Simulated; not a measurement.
# Al3Cu: a listed cell, distorted in several ways

A set of self-consistent runs on Al3Cu under moves of single atoms, random distortions, other functionals, to map its energy surface near the listed cell.

Computed with an electronic-structure code (DFT PBEsol, scalar-relativistic, plane waves, PAW, unless a step's input says otherwise).

1 further run of the same task is left out (it didn't finish).

## Step 1: The starting structure

The structure is cubic, space group Pm-3m (No. 221). The conventional cell has a = 3.924 Å, b = 3.924 Å, c = 3.924 Å, α = 90.00°, β = 90.00°, γ = 90.00°. Al (site symmetry 4/mmm) has 4 Cu at 2.77 Å and 8 Al at 2.77 Å as nearest neighbours. Cu (site symmetry m-3m) has 12 Al at 2.77 Å as nearest neighbours.

Structure file:

```xyz
4
Lattice="3.9242 0.0000 0.0000 0.0000 3.9242 0.0000 0.0000 0.0000 3.9242" Properties=species:S:1:pos:R:3 pbc="T T T"
Al    0.0000    1.9621    1.9621
Al    1.9621    0.0000    1.9621
Al    1.9621    1.9621    0.0000
Cu    0.0000    0.0000    0.0000
```

The structure comes from the Materials Project (structure only).

## Step 2: A random distortion, cell strained

What differs from the listed cell: strain xx, yy, zz, yz, xz, xy = +4.6, +4.2, +2.9, +0.3, +0.1, -0.4 %; atoms moved by 0.10 Å root mean square, at most 0.13 Å.

input.yaml reads:

```yaml
crystal:
  lattice:
    - [4.1034454592, -0.0171485399, 0.0025506982]
    - [-0.0171485399, 4.087199474, 0.0108698983]
    - [0.0025506982, 0.0108698983, 4.0364602016]
  atoms:
    - { symbol: Al, position: [-0.007140398, 0.5285335605, 0.4826127996] }
    - { symbol: Al, position: [0.5050711606, -0.0045411097, 0.4968273392] }
    - { symbol: Al, position: [0.5035752956, 0.4866518898, 0.0309646596] }
    - { symbol: Cu, position: [-0.0015060583, -0.0106443406, -0.0104047984] }
basis:
  ecutwfc: 420
kpoints:
  mp_grid: { grid: [10, 10, 10] }
hamiltonian:
  xc: pbesol
scf:
  occupations: { method: gaussian, width: 0.1 }
output:
  forces: true
  stress: true
  eigenvalues: true
  populations: true
```

On the command line:

```console
> dft run input.yaml --threads 1 --pin off --max-ram 1331MiB --backend cpu --events-out ev --progress --plain --runs-dir out
```

The program printed, shortened:

```text
Warning: RAYON_NUM_THREADS=1 ignored (pool sized by the plan → 1); use --threads N
[...]
Pseudopotentials: kind: paw
Pseudopotential: Al, paw, valence charge 3, recommended cutoff 420 eV (normal), Al.paw
Pseudopotential: Cu, paw, valence charge 19, recommended cutoff 420 eV (normal), Cu.paw
Functional definition: PBEsol
[...]
Crystal: 4 atoms, lattice volume = 67.696 Å³
Basis set: ecut = 420 eV, 1341 PW (Γ), exchange–correlation on 60×60×54 points (8 copies of the dense FFT grid, shifted against one another)
Bands: 18, of which v1, the nominal top of the filled ones, is band 14 counted from 1 (13 counted from 0)
Symmetry: 1 space group operations
Space group: P1 (ITA 1), of the structure as read, at distance tolerance 4.1e-5 Å
k-points: 504 of 1000 (time reversal used)
[...]
SCF iter   1: F=—  HF=-8162.137694 eV  |F-HF|=—  |Δ(HF+E_count)|=         —  Δρ=4.99e-3  dr2=8.65e-3  ethr=1.77e-3  ⟨swp⟩=5.9  Hψ=48676  notcnv=0
[...]
SCF iter   6: F=-8162.134959 eV  HF=-8162.134959 eV  |F-HF|=8.39e-9  |Δ(HF+E_count)|=   2.27e-7  Δρ=7.32e-6  dr2=3.09e-8  ethr=3.57e-10  ⟨swp⟩=3.5  Hψ=36737  notcnv=0
[...]
SCF converged after 6 iterations
Free energy (F): -8162.134959 eV
[...]
E sigma→0 (E₀):  -8162.131460 eV
Entropy (-TS):   -0.006998 eV (-1.749 meV/atom)
Fermi energy:    8.515220 eV
[...]
--- Forces (eV/Å), atoms counted from 1 ---
  atom   1  Al     0.21442895    -0.32124410     0.47295452
  atom   2  Al    -0.10804180     0.18813844     0.33851757
  atom   3  Al    -0.12569457     0.08716620    -0.75382109
  atom   4  Cu     0.01930915     0.04593549    -0.05765886
[...]
--- Stress (GPa, compression-positive) ---
       -9.877662      -0.194163       0.281822
       -0.194163      -9.755864      -0.377775
        0.281822      -0.377776      -8.621039
  P = ⅓ Tr σ = -9.4182 GPa (-94.182 kbar)
--- Band table (eV; the first three rows and the last of 504) ---
  k-point 0: bands = ["-104.1390", "-61.6669", "-61.6625", "-61.6568", "-1.8391", "4.6857", "4.7032", "5.3310", "5.3495", "5.3605", "6.2483", "6.3263", "6.5214", "8.0529", "8.5586", "8.7520", "14.0837", "14.2530"]
[...]
--- Löwdin populations: 4 sites ---
  site symbol       q [e]
     0     Al      3.1297
     1     Al      3.1276
     2     Al      3.1318
     3     Cu     18.4068
  spilling = 0.007292 (of n_electrons = 28.000000)
```

It took 29 s on 1 thread of an x86-64 CPU, shared host; peak memory 0.89 GiB.

Per atom:

```csv
atom,Löwdin electrons
Al1,3.13
Al2,3.13
Al3,3.13
Cu4,18.41
```

The Löwdin counts miss 0.20 of the 28 electrons, which the atomic orbitals do not span, so they are no charges.

## Step 3: Changed: hubbard.sites [{species: Cu, l: d, u_eff: 1.0}], hubbard.double_counting fll

Changes to input.yaml since step 2:

```diff
@@ -16,2 +16,3 @@
   xc: pbesol
+  hubbard: { sites: [{ species: Cu, l: d, u_eff: 1.0 }], double_counting: fll }
 scf:
@@ -20,4 +21,3 @@
   forces: true
+  eigenvalues: true
   stress: true
-  eigenvalues: true
-  populations: true
```

On the command line:

```console
> dft run input.yaml --threads 1 --pin off --max-ram 1331MiB --backend cpu --events-out ev --progress --plain --runs-dir out
```

The program printed, shortened:

```text
Warning: RAYON_NUM_THREADS=1 ignored (pool sized by the plan → 1); use --threads N
Al: projections on atomic orbitals take those of the free atom [Ne] 3s2 3p1, of charge +0.00 (hamiltonian.pseudopotentials.projection_atoms); the dataset's partial waves leave at most 3.3e-8 of an orbital's norm unspanned inside its sphere
Cu: projections on atomic orbitals take those of the free atom [Ne] 3s2 3p6 3d10 4s1, of charge +0.00 (hamiltonian.pseudopotentials.projection_atoms); the dataset's partial waves leave at most 2.0e-6 of an orbital's norm unspanned inside its sphere
[...]
Pseudopotentials: kind: paw
Pseudopotential: Al, paw, valence charge 3, recommended cutoff 420 eV (normal), Al.paw
Pseudopotential: Cu, paw, valence charge 19, recommended cutoff 420 eV (normal), Cu.paw
Functional definition: PBEsol
[...]
Crystal: 4 atoms, lattice volume = 67.696 Å³
[...]
SCF converged after 12 iterations
Free energy (F): -8162.002649 eV
[...]
E sigma→0 (E₀):  -8161.999151 eV
Entropy (-TS):   -0.006994 eV (-1.749 meV/atom)
Fermi energy:    8.499173 eV
[...]
--- Forces (eV/Å), atoms counted from 1 ---
  atom   1  Al     0.21380664    -0.32413227     0.47242007
  atom   2  Al    -0.10821917     0.18756703     0.33678483
  atom   3  Al    -0.12577904     0.08866490    -0.75012717
  atom   4  Cu     0.02019168     0.04790104    -0.05907760
[...]
--- Stress (GPa, compression-positive) ---
       -9.674133      -0.193872       0.283372
       -0.193872      -9.570902      -0.378968
        0.283372      -0.378968      -8.429286
  P = ⅓ Tr σ = -9.2248 GPa (-92.248 kbar)
--- Band table (eV; the first three rows and the last of 504) ---
  k-point 0: bands = ["-103.9357", "-61.4689", "-61.4641", "-61.4587", "-1.8418", "4.4069", "4.4206", "5.0299", "5.0456", "5.0553", "6.2432", "6.3182", "6.5154", "8.0644", "8.5268", "8.7257", "14.0754", "14.2440"]
[...]
Occupation matrices written to <dir>
```

Run time: 51 s. Hardware: 1 thread of an x86-64 CPU, shared host; peak memory 1.4 GiB.

```csv
run,ending,energy change,pressure (GPa),gap (eV),force (eV/Å),cycles,time
step 2,converged,0,-9.4,0.00,0.77,6,29 s
variant,converged,+33.1 meV/atom (U changed: no physical gain or loss),-9.2,0.00,0.77,12,51 s
```

Changing the Hubbard U moves the energy by +33.1 meV/atom. The U term adds an energy of its own, so the shift says nothing about which run is better. Cost: 12 SCF cycles against 6, 51 s against 29 s.

## Step 4: Forces of step 2

Sizes of the forces (eV/Å): Al1 0.61, Al2 0.40, Al3 0.77, Cu4 0.08.

## Step 5: One atom moved

Against the listed cell: atom 3 (Al) moved by 0.23 Å.

input.yaml reads:

```yaml
crystal:
  lattice:
    - [3.924151, 0.0, 0.0]
    - [0.0, 3.924151, 0.0]
    - [0.0, 0.0, 3.924151]
  atoms:
    - { symbol: Al, position: [0.0, 0.5, 0.5] }
    - { symbol: Al, position: [0.5, 0.0, 0.5] }
    - { symbol: Al, position: [0.5, 0.5, 0.0573372431] }
    - { symbol: Cu, position: [0.0, 0.0, 0.0] }
basis:
  ecutwfc: 420
kpoints:
  mp_grid: { grid: [10, 10, 10] }
hamiltonian:
  xc: pbesol
scf:
  occupations: { method: gaussian, width: 0.1 }
output:
  forces: true
  stress: true
  eigenvalues: true
  write_density: true
  write_potential: true
  elf: true
  volumetric_format: npy
```

On the command line:

```console
> dft run input.yaml --threads 1 --pin off --max-ram 1331MiB --backend cpu --events-out ev --progress --plain --runs-dir out
```

The program printed, shortened:

```text
Warning: RAYON_NUM_THREADS=1 ignored (pool sized by the plan → 1); use --threads N
[...]
Pseudopotentials: kind: paw
Pseudopotential: Al, paw, valence charge 3, recommended cutoff 420 eV (normal), Al.paw
Pseudopotential: Cu, paw, valence charge 19, recommended cutoff 420 eV (normal), Cu.paw
Functional definition: PBEsol
[...]
Crystal: 4 atoms, lattice volume = 60.428 Å³
Basis set: ecut = 420 eV, 1189 PW (Γ), exchange–correlation on 54×54×54 points (8 copies of the dense FFT grid, shifted against one another)
Bands: 18, of which v1, the nominal top of the filled ones, is band 14 counted from 1 (13 counted from 0)
Symmetry: 8 space group operations
Space group: P4mm (ITA 99), of the structure as read, at distance tolerance 3.9e-5 Å
k-points: 126 of 1000 (time reversal used)
[...]
SCF converged after 6 iterations
Free energy (F): -8162.368351 eV
[...]
E sigma→0 (E₀):  -8162.365806 eV
Entropy (-TS):   -0.005092 eV (-1.273 meV/atom)
Fermi energy:    9.892007 eV
[...]
--- Forces (eV/Å), atoms counted from 1 ---
  atom   1  Al     0.00000000     0.00000000     0.80055572
  atom   2  Al    -0.00000000     0.00000000     0.80055572
  atom   3  Al    -0.00000000     0.00000000    -1.53957087
  atom   4  Cu     0.00000000     0.00000000    -0.06156312
[...]
--- Stress (GPa, compression-positive) ---
       -1.228990       0.000000      -0.000000
        0.000000      -1.228990       0.000000
       -0.000000       0.000000      -0.740690
  P = ⅓ Tr σ = -1.0662 GPa (-10.662 kbar)
--- Band table (eV; the first three rows and the last of 126) ---
  k-point 0: bands = ["-103.0843", "-60.6039", "-60.6022", "-60.6022", "-1.2477", "5.6618", "5.6638", "6.3761", "6.3761", "6.3942", "7.4696", "7.4696", "7.5303", "9.2540", "10.3199", "10.3428", "16.1679", "16.1679"]
[...]
```

It took 7.6 s on 1 thread of an x86-64 CPU, shared host; peak memory 0.51 GiB.

Density in a lattice plane of the grid's cell (edges 3.92 and 3.92 Å, at 0.000 of the third edge), which holds Al and Cu.

Values in e/Å³, 12 rows by 12 columns:
```
27.31 11.73  1.87  0.33  0.18  0.13  0.12  0.13  0.18  0.33  1.87 11.73
 3.29  1.87  0.59  0.25  0.18  0.16  0.15  0.16  0.18  0.25  0.59  1.87
 0.42  0.34  0.26  0.21  0.20  0.19  0.18  0.19  0.20  0.21  0.26  0.34
 0.19  0.18  0.19  0.20  0.20  0.16  0.13  0.16  0.20  0.20  0.19  0.18
 0.12  0.14  0.16  0.20  0.17  0.10  0.07  0.10  0.17  0.20  0.16  0.14
 0.10  0.12  0.16  0.19  0.14  0.07  0.06  0.07  0.14  0.19  0.16  0.12
 0.12  0.13  0.16  0.20  0.17  0.10  0.07  0.10  0.17  0.20  0.16  0.13
 0.18  0.18  0.19  0.21  0.21  0.17  0.14  0.17  0.21  0.21  0.19  0.18
 0.41  0.33  0.25  0.21  0.21  0.20  0.20  0.20  0.21  0.21  0.25  0.33
 3.29  1.87  0.58  0.26  0.19  0.17  0.16  0.17  0.19  0.26  0.58  1.87
27.33 11.73  1.87  0.34  0.18  0.14  0.12  0.14  0.18  0.34  1.87 11.73
69.88 27.33  3.29  0.41  0.19  0.12  0.10  0.12  0.19  0.41  3.29 27.33
```
Columns run along the first of these edges and rows up along the second, over one cell in 12 and 12 even steps from the bottom left corner. Atoms in the plane (fractional): Al at (0.50, 0.50), Cu at (0.00, 0.00).

ELF in the same plane.

Ten even steps from '0' (0.02) to '9' (0.93):
```
985321122222222222112358
543211122222222222111234
222111233333333333211122
111112344444444444321111
111223455555455555432211
222234566543334566543222
222345565421012456554322
222345553100000135554322
222334531000100013543322
112334431001210013443321
122334431000100013443322
222334543100000134543322
222334554310001345543322
112234555543234555543221
111123445554445554432111
111112334444444443321111
222111223333333332211122
543211122222222222111234
985321112222222221112358
996421112221112221112469
```
Columns run along the first of these edges and rows up along the second, over one cell in 24 and 20 even steps from the bottom left corner. Atoms in the plane (fractional): Al at (0.50, 0.50), Cu at (0.00, 0.00).

Both are smooth fields of the valence electrons: close to the nuclei they are not physical.

Outside the cores ELF peaks at 0.71 on the Al–Al line, 1.3 Å from Al.

## Step 6: Changing settings: dr2_threshold 1.0e-11

Changes to input.yaml since step 5:

```diff
@@ -18,9 +18,6 @@
   occupations: { method: gaussian, width: 0.1 }
+  convergence: { dr2_threshold: 1.0e-11 }
 output:
   forces: true
+  eigenvalues: true
   stress: true
-  eigenvalues: true
-  write_density: true
-  write_potential: true
-  elf: true
-  volumetric_format: npy
```

On the command line:

```console
> dft run input.yaml --threads 1 --pin off --max-ram 1331MiB --backend cpu --events-out ev --progress --plain --runs-dir out
```

The program printed, shortened:

```text
Warning: RAYON_NUM_THREADS=1 ignored (pool sized by the plan → 1); use --threads N
[...]
Pseudopotentials: kind: paw
Pseudopotential: Al, paw, valence charge 3, recommended cutoff 420 eV (normal), Al.paw
Pseudopotential: Cu, paw, valence charge 19, recommended cutoff 420 eV (normal), Cu.paw
Functional definition: PBEsol
[...]
Crystal: 4 atoms, lattice volume = 60.428 Å³
Basis set: ecut = 420 eV, 1189 PW (Γ), exchange–correlation on 54×54×54 points (8 copies of the dense FFT grid, shifted against one another)
Bands: 18, of which v1, the nominal top of the filled ones, is band 14 counted from 1 (13 counted from 0)
Symmetry: 8 space group operations
Space group: P4mm (ITA 99), of the structure as read, at distance tolerance 3.9e-5 Å
k-points: 126 of 1000 (time reversal used)
[...]
SCF converged after 9 iterations
Free energy (F): -8162.368351 eV
[...]
E sigma→0 (E₀):  -8162.365806 eV
Entropy (-TS):   -0.005092 eV (-1.273 meV/atom)
Fermi energy:    9.892011 eV
[...]
--- Forces (eV/Å), atoms counted from 1 ---
  atom   1  Al     0.00000000     0.00000000     0.80056075
  atom   2  Al    -0.00000000     0.00000000     0.80056075
  atom   3  Al    -0.00000000     0.00000000    -1.53956871
  atom   4  Cu     0.00000000     0.00000000    -0.06155191
[...]
--- Stress (GPa, compression-positive) ---
       -1.229164       0.000000      -0.000000
        0.000000      -1.229164       0.000000
       -0.000000       0.000000      -0.740865
  P = ⅓ Tr σ = -1.0664 GPa (-10.664 kbar)
--- Band table (eV; the first three rows and the last of 126) ---
  k-point 0: bands = ["-103.0843", "-60.6038", "-60.6022", "-60.6022", "-1.2477", "5.6619", "5.6638", "6.3762", "6.3762", "6.3942", "7.4696", "7.4696", "7.5303", "9.2540", "10.3199", "10.3428", "16.1679", "16.1679"]
[...]
```

It took 6.8 s on 1 thread of an x86-64 CPU, shared host; peak memory 0.52 GiB.

```csv
run,ending,energy change,pressure (GPa),gap (eV),force (eV/Å),cycles,time
step 5,converged,0,-1.1,0.00,1.54,6,7.6 s
variant,converged,0.0 meV/atom,-1.1,0.00,1.54,9,6.8 s
```

The changed convergence setting doesn't alter the result here (within 0.5 meV/atom).

## Step 7: Forces of step 5

Sizes of the forces (eV/Å): Al1 0.80, Al2 0.80, Al3 1.54, Cu4 0.06.

(Continued in part 2 of 2.)
